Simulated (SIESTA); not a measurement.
MgSi:

```
Si Mg
1.0
     2.90839    0.00000    0.00000
     0.00000    2.90839    0.00000
     0.00000    0.00000    4.10343
Si Mg
1 1
Cartesian
  1.4542 1.4542 2.0517
  0.0000 0.0000 0.0000
```

The cell comes from a database or a generator and needn't be the stable form of this composition.

| Property | Result |
| --- | --- |
| Program | SIESTA 5.4.2 |
| Task | relaxation of cell and atoms |
| Functional | PBE |
| Potentials or basis | PseudoDojo 0.4 standard (PBE files) |
| Basis | DZP (energy shift 0.003 Ry; two zetas on semicore shells) |
| Grid cutoff | 800 Ry |
| Energy shift | 0.003 Ry |
| k mesh | 9 × 9 × 7 |
| Occupations | fermi-dirac, width 0.05 eV |
| Spin | no spin polarisation |

At the start: pressure 2.5 GPa; volume 17.35 Å³/atom.

Problem. Where does the relaxation end?

Solution. Over 7 steps the energy falls by 25.4 meV/atom and the volume is 18.25 Å³/atom (+5.2 %); space group P4/mmm (No. 123, to 0.05 Å).

The path:
| step | energy change (eV) | largest force (eV/Å) | pressure (GPa) | volume (Å³) |
| --- | --- | --- | --- | --- |
| 1 | 0.0000 | 0.0000 | 2.50 | 34.71 |
| 2 | -0.0084 | 0.0000 | 2.08 | 34.91 |
| 3 | -0.0457 | 0.0000 | -0.72 | 36.84 |
| 4 | -0.0481 | 0.0000 | -1.10 | 37.22 |
| 5 | -0.0491 | 0.0000 | -0.90 | 37.06 |
| 6 | -0.0509 | 0.0000 | 0.08 | 36.45 |
| 7 | -0.0508 | 0.0000 | 0.00 | 36.51 |

Final structure:
```
Si Mg
1.0
     3.03751    0.00000    0.00000
     0.00000    3.03751    0.00000
     0.00000    0.00000    3.95670
Si Mg
1 1
Direct
  0.50000 0.50000 0.50000
  0.00000 0.00000 0.00000
```

Caveat: the basis of atomic orbitals isn't converged, which shifts pressures, moduli and gaps.

Cost: the PBE cell relaxation behind this (2 atoms in its input) needed 4.6 min of wall time on one thread of Arm Neoverse V2. The host was shared, so the time is rough.
